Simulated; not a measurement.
# Ta3N5: field gradients as cell or settings change, part 2 of 4

More tests of how the quadrupolar parameters of Ta3N5 respond to changes of cell, atoms or settings. The cell is a deposited structure from the Crystallography Open Database (COD). Planned: ions relaxed at fixed cell; a check of ecutrho_ratio; functional r2SCAN at the relaxed positions; z stretched by -3 %, ions relaxed.

DFT, PBE, plane-wave PAW, default files, scalar-relativistic, frozen cores, as far as a step names no other.

### 3 A check on settings: basis.ecutrho_ratio = 8

The input, input.yaml:

```yaml
crystal:
  lattice:
    - [1.9431, -5.1059, 0.0]
    - [1.9431, 5.1059, 0.0]
    - [0.0, 0.0, 10.2624]
  atoms:
    - { symbol: Ta, position: [0.8029, 0.1971, 0.75] }
    - { symbol: Ta, position: [0.1971, 0.8029, 0.25] }
    - { symbol: Ta, position: [0.86545, 0.13455, 0.05906] }
    - { symbol: Ta, position: [0.13455, 0.86545, 0.55906] }
    - { symbol: Ta, position: [0.13455, 0.86545, 0.94094] }
    - { symbol: Ta, position: [0.86545, 0.13455, 0.44094] }
    - { symbol: "N", position: [0.23678, 0.76322, 0.75] }
    - { symbol: "N", position: [0.76322, 0.23678, 0.25] }
    - { symbol: "N", position: [0.95299, 0.04701, 0.61949] }
    - { symbol: "N", position: [0.04701, 0.95299, 0.11949] }
    - { symbol: "N", position: [0.04701, 0.95299, 0.38051] }
    - { symbol: "N", position: [0.95299, 0.04701, 0.88051] }
    - { symbol: "N", position: [0.69138, 0.30862, 0.57378] }
    - { symbol: "N", position: [0.30862, 0.69138, 0.07378] }
    - { symbol: "N", position: [0.30862, 0.69138, 0.42622] }
    - { symbol: "N", position: [0.69138, 0.30862, 0.92622] }
kpoints:
  mp_grid: { grid: [8, 8, 3] }
scf:
  occupations: { method: fermi_dirac, width: 0.02 }
hamiltonian:
  xc: pbe
  pseudopotentials: { kind: paw, frozen_core: stored }
output:
  forces: true
  stress: true
  populations: true
  efg: { quadrupole_moments_barn: { Ta: 3.17, "N": 0.02044 } }
basis:
  ecutrho_ratio: 8
```

The run is started by

```console
$ dft run input.yaml --threads 4 --pin off --max-ram 8192MiB --backend cpu --events-out ev --progress --plain --runs-dir out
```

Log:

```text
Warning: RAYON_NUM_THREADS=4 ignored (pool sized by the plan → 4); use --threads N
Ta: output.efg is read without spin–orbit coupling, which moves field gradients at and beside such atoms by some per cent and up to a factor of two; PAW files take it under magnetization.noncollinear and magnetization.spin_orbit
Engine: dft, x86_64-unknown-linux-gnu
Pseudopotentials: kind: paw
Pseudopotential: Ta, paw, valence charge 13, recommended cutoff 420 eV (normal), Ta.paw
Pseudopotential: N, paw, valence charge 5, recommended cutoff 420 eV (normal), N.paw
Functional definition: PBE
  parameter kappa = 0.804
  parameter beta = 0.06672455060314922
  exchange = pbe_x(kappa = kappa, mu = beta*pi^2/3)
  correlation = pbe_c(beta = beta)
Crystal: 16 atoms, lattice volume = 203.632 Å³
Basis set: ecut = 420 eV, 3985 PW (Γ), exchange–correlation on 108×108×200 points (8 copies of the dense FFT grid, shifted against one another)
Bands: 80, of which v1, the nominal top of the filled ones, is band 64 counted from 1 (63 counted from 0)
Symmetry: 8 space group operations
Space group: Cmcm (ITA 63), of the structure as read, at distance tolerance 5.9e-5 Å
k-points: 42 of 192
Non-local potential: Ta, projectors of the file, l = 0: 3, l = 1: 2, l = 2: 2, l = 3: 1
Non-local potential: N, projectors of the file, l = 0: 2, l = 1: 2, l = 2: 1
PAW form: soft (Blöchl's): semilocal exchange-correlation on the pseudo side does not see the compensation charge
PAW one-centre angular grid: Ta, 590 points (default); XC on 64 Gauss nodes
PAW one-centre angular grid: N, 110 points (default); XC on 64 Gauss nodes
Initial density: superposition of atomic densities (neutral atoms: chi_scale 0, normalization atom), corrected by the library's trained network
Initial wavefunctions: pseudopotential atomic-orbital guess
Functional: x = pbe(κ = 0.804, μ = 0.2195149727645171), c = pbe(β = 0.06672455060314922)
SCF iter   1: F=—  HF=-63450.193654 eV  |F-HF|=—  |Δ(HF+E_count)|=         —  Δρ=7.34e-3  dr2=9.39e-2  ethr=1.77e-3  ⟨swp⟩=7.1  Hψ=12695  notcnv=0  defer=101
preconditioner: auto → Resta (q_TF=auto, 2.525 Å⁻¹)  ε∞=7.2  [insulator: Δε(μ)=1.303 eV  Ē_g=9.368 eV  σ=0.020 eV  W_gap=1.00  n_scr=56 (ndim 8)  ℏωp=23.3 eV  f_vac=0.062  D(μ)=0.00/eV (n_scr^D=0)  ε∞_Penn≈7.2]
SCF iter   2: F=—  HF=-63450.176266 eV  |F-HF|=—  |Δ(HF+E_count)|=   1.74e-2  Δρ=3.50e-3  dr2=1.12e-2  ethr=7.33e-5  ⟨swp⟩=2.2  Hψ=5556  notcnv=0  defer=404
SCF iter   3: F=—  HF=-63450.176346 eV  |F-HF|=—  |Δ(HF+E_count)|=   8.01e-5  Δρ=1.61e-3  dr2=3.17e-3  ethr=8.73e-6  ⟨swp⟩=2.2  Hψ=4326  notcnv=0  defer=404
SCF iter   4: F=—  HF=-63450.176599 eV  |F-HF|=—  |Δ(HF+E_count)|=   2.53e-4  Δρ=2.50e-4  dr2=1.12e-4  ethr=2.48e-6  ⟨swp⟩=2.0  Hψ=4595  notcnv=0  defer=404
SCF iter   5: F=—  HF=-63450.176641 eV  |F-HF|=—  |Δ(HF+E_count)|=   4.16e-5  Δρ=1.27e-4  dr2=4.78e-5  ethr=8.77e-8  ⟨swp⟩=2.0  Hψ=4636  notcnv=0  defer=404
SCF iter   6: F=—  HF=-63450.176573 eV  |F-HF|=—  |Δ(HF+E_count)|=   6.84e-5  Δρ=4.01e-5  dr2=4.01e-6  ethr=3.73e-8  ⟨swp⟩=2.0  Hψ=4569  notcnv=0  defer=404
SCF iter   7: F=—  HF=-63450.176575 eV  |F-HF|=—  |Δ(HF+E_count)|=   2.15e-6  Δρ=1.16e-5  dr2=2.86e-7  ethr=3.13e-9  ⟨swp⟩=2.0  Hψ=4633  notcnv=0  defer=404
SCF iter   8: F=-63450.176575 eV  HF=-63450.176575 eV  |F-HF|=2.86e-8  |Δ(HF+E_count)|=   4.27e-7  Δρ=2.66e-6  dr2=2.20e-8  ethr=7.81e-11  ⟨swp⟩=13.0  Hψ=15743  notcnv=0
SCF 1 converged in 8 iterations: F = -63450.176575 eV  dr2 = 2.20e-8
SCF converged after 8 iterations
Free energy (F): -63450.176575 eV
Harris-Foulkes:  -63450.176575 eV  (|F-HF|=2.86e-8)
Internal energy: -63450.176575 eV  (E = F + TS)
E sigma→0 (E₀):  -63450.176575 eV
Fermi energy:    12.608283 eV
--- Per-component energies (eV) ---
  E_band       = -990.969230
  E_kinetic    = 3498.263453
  E_local      = -7472.633255  (includes V_loc(G=0)·N_el)
  E_nonlocal   = 543.958737
  E_hartree    = 2648.550597
  E_xc         = -1911.621472
  E_vxc        = -1987.486094  (∫ρ·V_xc dr)
  E_paw        = -51653.256082  (= ΣΔE_a)
  E_vpaw       = -870.177301  (= ΣTr[D̂ρ^β])
  E_aug_tail   = -0.000015  (compensation charges beyond the density's cutoff)
  E_ewald      = -9103.438537
  E_smearing   = -0.000000  (= −TS)
  E_closure    = -0.000000  (closes the sum)
  Σ components = -63450.176575   (vs F -63450.176575, Δ=0.00e0)
--- Forces (eV/Å), atoms counted from 1 ---
  atom   1  Ta    -0.00000000     0.09669333     0.00000000
  atom   2  Ta     0.00000000    -0.09669333    -0.00000000
  atom   3  Ta     0.00000000    -0.11867557     0.12187276
  atom   4  Ta    -0.00000000     0.11867557     0.12187276
  atom   5  Ta    -0.00000000     0.11867557    -0.12187276
  atom   6  Ta     0.00000000    -0.11867557    -0.12187276
  atom   7  N     -0.00000000    -0.02921039     0.00000000
  atom   8  N      0.00000000     0.02921039    -0.00000000
  atom   9  N     -0.00000000    -0.14682904     0.05304470
  atom  10  N      0.00000000     0.14682904     0.05304470
  atom  11  N      0.00000000     0.14682904    -0.05304470
  atom  12  N     -0.00000000    -0.14682904    -0.05304470
  atom  13  N     -0.00000000     0.09677052    -0.07805286
  atom  14  N      0.00000000    -0.09677052    -0.07805286
  atom  15  N      0.00000000    -0.09677052     0.07805286
  atom  16  N     -0.00000000     0.09677052     0.07805286
  max |Σ_I F_I| component: 4.16e-17 eV/Å
--- Stress (GPa, compression-positive) ---
        4.608698      -0.000000       0.000000
       -0.000000       5.681540       0.000000
        0.000000       0.000000       5.715041
  P = ⅓ Tr σ = 5.3351 GPa (53.351 kbar)
--- PAW observables at the nuclei: V_zz in 10²¹ V/m², potentials from the cell's mean, atoms counted from 1 ---
  atom   1  Ta V_zz =    -9.829812   η = 0.1331   by run symmetry: allowed   C_q = -753.4576 MHz
            electrostatic potential = -14491.213827 V   contact ρ = none
  atom   2  Ta V_zz =    -9.829812   η = 0.1331   by run symmetry: allowed   C_q = -753.4576 MHz
            electrostatic potential = -14491.213827 V   contact ρ = none
  atom   3  Ta V_zz =    +8.864380   η = 0.5858   by run symmetry: allowed   C_q = +679.4570 MHz
            electrostatic potential = -14491.450265 V   contact ρ = none
  atom   4  Ta V_zz =    +8.864380   η = 0.5858   by run symmetry: allowed   C_q = +679.4570 MHz
            electrostatic potential = -14491.450265 V   contact ρ = none
  atom   5  Ta V_zz =    +8.864380   η = 0.5858   by run symmetry: allowed   C_q = +679.4570 MHz
            electrostatic potential = -14491.450265 V   contact ρ = none
  atom   6  Ta V_zz =    +8.864380   η = 0.5858   by run symmetry: allowed   C_q = +679.4570 MHz
            electrostatic potential = -14491.450265 V   contact ρ = none
  atom   7  N  V_zz =    +0.817809   η = 0.1646   by run symmetry: allowed   C_q = +0.4042 MHz
            electrostatic potential = -521.959108 V   contact ρ = none
  atom   8  N  V_zz =    +0.817809   η = 0.1646   by run symmetry: allowed   C_q = +0.4042 MHz
            electrostatic potential = -521.959108 V   contact ρ = none
  atom   9  N  V_zz =    -2.440476   η = 0.8418   by run symmetry: allowed   C_q = -1.2062 MHz
            electrostatic potential = -522.425856 V   contact ρ = none
  atom  10  N  V_zz =    -2.440476   η = 0.8418   by run symmetry: allowed   C_q = -1.2062 MHz
            electrostatic potential = -522.425856 V   contact ρ = none
  atom  11  N  V_zz =    -2.440476   η = 0.8418   by run symmetry: allowed   C_q = -1.2062 MHz
            electrostatic potential = -522.425856 V   contact ρ = none
  atom  12  N  V_zz =    -2.440476   η = 0.8418   by run symmetry: allowed   C_q = -1.2062 MHz
            electrostatic potential = -522.425856 V   contact ρ = none
  atom  13  N  V_zz =    +0.673981   η = 0.2109   by run symmetry: allowed   C_q = +0.3331 MHz
            electrostatic potential = -522.145404 V   contact ρ = none
  atom  14  N  V_zz =    +0.673981   η = 0.2109   by run symmetry: allowed   C_q = +0.3331 MHz
            electrostatic potential = -522.145404 V   contact ρ = none
  atom  15  N  V_zz =    +0.673981   η = 0.2109   by run symmetry: allowed   C_q = +0.3331 MHz
            electrostatic potential = -522.145404 V   contact ρ = none
  atom  16  N  V_zz =    +0.673981   η = 0.2109   by run symmetry: allowed   C_q = +0.3331 MHz
            electrostatic potential = -522.145404 V   contact ρ = none
--- Band table (eV; the first three rows and the last of 42) ---
  k-point 0: bands = ["-56.0944", "-56.0935", "-55.9501", "-55.9494", "-55.9254", "-55.9251", "-22.8434", "-22.8271", "-22.7915", "-22.6652", "-22.6579", "-22.6478", "-22.6412", "-22.6208", "-22.5083", "-22.5083", "-22.4786", "-22.4670", "-22.4654", "-22.4611", "-22.4486", "-22.4065", "-22.3539", "-22.3341", "-3.5535", "-2.6956", "-2.4669", "-1.8725", "-1.6953", "-1.6206", "-1.1783", "-1.0877", "-0.8625", "-0.8229", "6.2035", "6.5753", "6.9016", "7.0659", "7.1429", "7.3350", "7.3526", "7.4823", "7.6496", "7.6976", "7.7528", "7.7951", "8.1067", "8.1327", "8.5275", "8.7517", "9.0366", "9.0668", "9.4508", "9.6571", "10.2434", "10.2800", "10.5668", "10.8664", "10.9883", "11.0395", "11.1404", "11.4460", "11.6746", "11.9428", "13.4484", "13.7585", "14.1472", "14.4599", "14.7737", "15.0018", "15.1263", "15.5222", "15.7063", "15.7977", "16.0013", "16.0619", "16.4221", "17.3833", "17.3996", "17.6414"]
  k-point 1: bands = ["-56.0941", "-56.0937", "-55.9499", "-55.9496", "-55.9253", "-55.9252", "-22.8388", "-22.8309", "-22.7750", "-22.7245", "-22.6541", "-22.6458", "-22.6161", "-22.6154", "-22.5017", "-22.4891", "-22.4877", "-22.4722", "-22.4559", "-22.4554", "-22.4505", "-22.4197", "-22.3514", "-22.3425", "-3.4200", "-3.0624", "-2.1932", "-1.9838", "-1.6179", "-1.5880", "-1.1365", "-1.0064", "-0.9797", "-0.8638", "6.3888", "6.5824", "6.7543", "6.9139", "7.1099", "7.1787", "7.2246", "7.4000", "7.6390", "7.8438", "7.9040", "8.0016", "8.0842", "8.1272", "8.4809", "8.7261", "8.9370", "8.9527", "9.7440", "10.1285", "10.2761", "10.4081", "10.6481", "10.6656", "10.8762", "11.1199", "11.2984", "11.3416", "11.4172", "11.5365", "13.5494", "13.6999", "14.3512", "14.5370", "14.6958", "14.7189", "15.2640", "15.5319", "15.5701", "15.6539", "15.9108", "16.0285", "16.8474", "17.2938", "17.5418", "17.6017"]
  k-point 2: bands = ["-56.0941", "-56.0933", "-55.9494", "-55.9488", "-55.9258", "-55.9256", "-22.8420", "-22.8293", "-22.7842", "-22.6752", "-22.6733", "-22.6523", "-22.6508", "-22.6208", "-22.5203", "-22.5157", "-22.4833", "-22.4724", "-22.4673", "-22.4576", "-22.4392", "-22.4057", "-22.3531", "-22.3378", "-3.4175", "-2.5589", "-2.3391", "-1.7735", "-1.6157", "-1.5637", "-1.1391", "-1.0857", "-0.8445", "-0.8009", "6.0973", "6.4869", "6.7811", "6.9394", "7.1270", "7.1338", "7.2494", "7.5013", "7.5540", "7.7050", "7.7242", "7.8047", "8.0008", "8.1040", "8.2649", "8.5241", "9.0808", "9.4154", "9.4468", "9.9165", "10.3356", "10.3887", "10.6437", "10.6700", "10.8362", "11.0340", "11.1993", "11.2796", "11.4382", "11.8338", "13.9611", "14.0516", "14.0547", "14.6269", "14.8836", "15.0052", "15.3320", "15.4754", "15.7451", "15.7706", "15.8770", "16.1220", "16.1571", "16.6901", "16.9365", "17.0321"]
  k-point 41: bands = ["-56.0940", "-56.0936", "-55.9411", "-55.9410", "-55.9342", "-55.9339", "-22.8489", "-22.8154", "-22.6924", "-22.6849", "-22.6600", "-22.6481", "-22.6432", "-22.6342", "-22.5473", "-22.5252", "-22.5209", "-22.5070", "-22.4304", "-22.4244", "-22.4060", "-22.3916", "-22.3804", "-22.3714", "-2.9651", "-2.7355", "-2.2851", "-2.0963", "-1.8116", "-1.6520", "-1.4184", "-1.3164", "-0.8691", "-0.8228", "6.2848", "6.5179", "6.6808", "6.7459", "6.9128", "7.1209", "7.2599", "7.2860", "7.7496", "7.8751", "7.8769", "8.0936", "8.3364", "8.3403", "9.0816", "9.2301", "9.4896", "9.6128", "9.8204", "9.8786", "9.8907", "9.9205", "10.3013", "10.4651", "10.5900", "10.6833", "10.7979", "10.8040", "11.3006", "11.4688", "13.4106", "13.7303", "14.5443", "14.8479", "14.9671", "14.9883", "15.2783", "15.7132", "15.8945", "15.9068", "15.9990", "16.3225", "16.3935", "16.6750", "17.2271", "17.5395"]
--- Löwdin populations: 16 sites ---
  site symbol       q [e]
     0     Ta     11.5849
     1     Ta     11.5849
     2     Ta     11.6086
     3     Ta     11.6086
     4     Ta     11.6086
     5     Ta     11.6086
     6      N      5.8354
     7      N      5.8354
     8      N      5.7316
     9      N      5.7316
    10      N      5.7316
    11      N      5.7316
    12      N      5.8133
    13      N      5.8133
    14      N      5.8133
    15      N      5.8133
  spilling = 0.004262 (of n_electrons = 128.000000)
```

Run time: 12 s. Hardware: 4 threads of Intel Xeon 6975P-C (Granite Rapids), shared host; peak memory 1.1 GiB.

The run ends with gap on the mesh 1.22 eV, largest force 0.170 eV/Å, pressure 5.3 GPa.

Beside the values of step 1 (V_zz in 10²¹ V/m²):

```
site          atoms  V_zz, PBE, rigid cores  V_zz, ecutrho_ratio 8  η, PBE, rigid cores  η, ecutrho_ratio 8
 Ta1           1, 2                   -9.83                  -9.83                 0.13                0.13
 Ta3     3, 4, 5, …                    8.86                   8.86                 0.59                0.59
  N7           7, 8                    0.81                   0.82                 0.18                0.16
  N9   9, 10, 11, …                   -2.44                  -2.44                 0.84                0.84
 N13  13, 14, 15, …                    0.67                   0.67                 0.21                0.21
```

The sizes of the gradients above 0.15 moved by 0.1 % in the median, 0.5 % at the site that moves most (small gradients counted from 0.15; N13, 0.670 to 0.674). The free energy stayed within 0.1 meV/atom.

(Part 2 of 4 ends here.)
